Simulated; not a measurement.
# LiRh (P-6m2): comparison of functionals at one structure

How far apart do the functionals lie for LiRh (P-6m2) at one structure? A script is to give a comparison of functionals at one structure; the system is LiRh (P-6m2).

Computed with an electronic-structure code through its Python package. The levels of theory stand in the script.

### 1 The structure

The structure is hexagonal, space group P-6m2 (No. 187). Conventional cell: a = 2.652 Å, b = 2.652 Å, c = 4.327 Å, α = 90.00°, β = 90.00°, γ = 120.00°. Around Li (site symmetry -6m2) lie 6 Rh at 2.65 Å and 6 Li at 2.65 Å. Rh (site symmetry -6m2) is surrounded by 6 Li at 2.65 Å and 6 Rh at 2.65 Å.

No structure file is read: the coordinates are typed or built in the script.

### 2 The code

Input file xc_lirh.py:

```python
'''Functional comparison for LiRh (totals differ with the potentials too).'''

import logging
import sys
import warnings

import dft as az
import numpy as np
from tabulate import tabulate

logging.basicConfig(stream=sys.stdout, format='%(name)s: %(message)s')
logger = logging.getLogger('lirh')
logger.setLevel(logging.INFO)

warnings.simplefilter('ignore', az.DeckWarning)

vectors = np.array([
    [2.6523, 0.0, 0.0],
    [-1.32615, 2.29696, 0.0],
    [0.0, 0.0, 4.326604],
])
cell = (
    az.Lattice.of(vectors)
    .atom('Li', (0.0, 0.0, 0.5))
    .atom('Rh', (2 / 3, 1 / 3, 0.0))
)

calc = (
    cell.calculation()
    .occupations('fermi_dirac', width=150 * az.meV)
    .kpoints(11, 11, 6)
    .stress()
)

rows = []
for value in ['pbesol', 'lda', 'blyp']:
    data = calc.functional(value).run(threads=1, pin='off').report
    rows.append((value, data['free_energy_ev'] / len(data['lattice']['sites']), data['n_iterations'], sum(data['stress_gpa'][i][i] for i in range(3)) / 3, data['n_kpoints']))

print(tabulate(rows, headers=['functional', 'F/atom (eV)', 'iterations', 'P (GPa)', 'k-points'], floatfmt='.4f', tablefmt='github'))
```

### 3 The calls as engine input

The package turns the script's settings into the engine's input (first run):

```yaml
crystal:
  lattice:
    - [2.6523, 0.0, 0.0]
    - [-1.32615, 2.29696, 0.0]
    - [0.0, 0.0, 4.326604]
  atoms:
    - { symbol: Li, position: [0.0, 0.0, 0.5] }
    - { symbol: Rh, position: [0.6666666666666666, 0.3333333333333333, 0.0] }
kpoints:
  mp_grid:
    grid: [11, 11, 6]
hamiltonian:
  xc: pbesol
scf:
  occupations:
    method: fermi_dirac
    width: 0.15
output:
  stress: true
```

### 4 Running it

The run is started by

```console
$ python xc_lirh.py
```

The log of the run:

```text
| functional   |   F/atom (eV) |   iterations |   P (GPa) |   k-points |
|--------------|---------------|--------------|-----------|------------|
| pbesol       |    -3271.0275 |            6 |   -2.3485 |         64 |
| lda          |    -3240.3251 |            6 |   -6.3212 |         64 |
| blyp         |    -3311.3849 |            7 |    7.1999 |         64 |
```

Wall time 6.2 s (1 thread of Intel Xeon Platinum 8375C at 2.90GHz (Ice Lake), shared host); peak memory 0.4 GiB.

### 5 What changed from run to run

The engine's inputs for the other runs:

Run 2, against run 1:

```diff
@@ -13 +13 @@
-  xc: pbesol
+  xc: lda
```

Run 3, against run 1:

```diff
@@ -13 +13 @@
-  xc: pbesol
+  xc: blyp
```

Lines on the test bed's own set-up are left out of the output.

### 6 Run by run

One row for each of the 3 runs:

```tsv
run	functional	energy (eV/atom)	pressure (GPa)	SCF cycles	CPU time (s)
1	pbesol	-3271.0275	-2.35	6	1.6
2	lda	-3240.3251	-6.32	6	1.6
3	blyp	-3311.3849	7.20	7	1.9
```

Energies are free energies F = E - TS of the smeared occupations. Totals under unlike functionals or potentials can't be compared directly.

### 7 Summary of results

| quantity | value |
| --- | --- |
| runs compared | 3 |
| pressure at this cell | -6.3 (lda) to 7.2 GPa (blyp) |

**Reading.** From lowest to highest: LDA (-6.3 GPa), PBEsol (-2.3 GPa) and BLYP (7.2 GPa). At a fixed cell a lower pressure usually means a smaller equilibrium volume, so LDA prefers the smallest cell and BLYP the largest. What to keep in mind:
- For a metal this k-point mesh is coarse: on a finer one energies can move by several to tens of meV an atom and pressures by half a GPa or more, differences at one mesh by less.
- A Fermi-Dirac width this large means warm electrons, whose thermal share enters the free energy.
- Pressure is positive in compression.
- This cell is a computed structure, which may not be the phase found in nature.
- Total energies of different functionals can't be compared; pressures, moments and gaps at this one structure can.
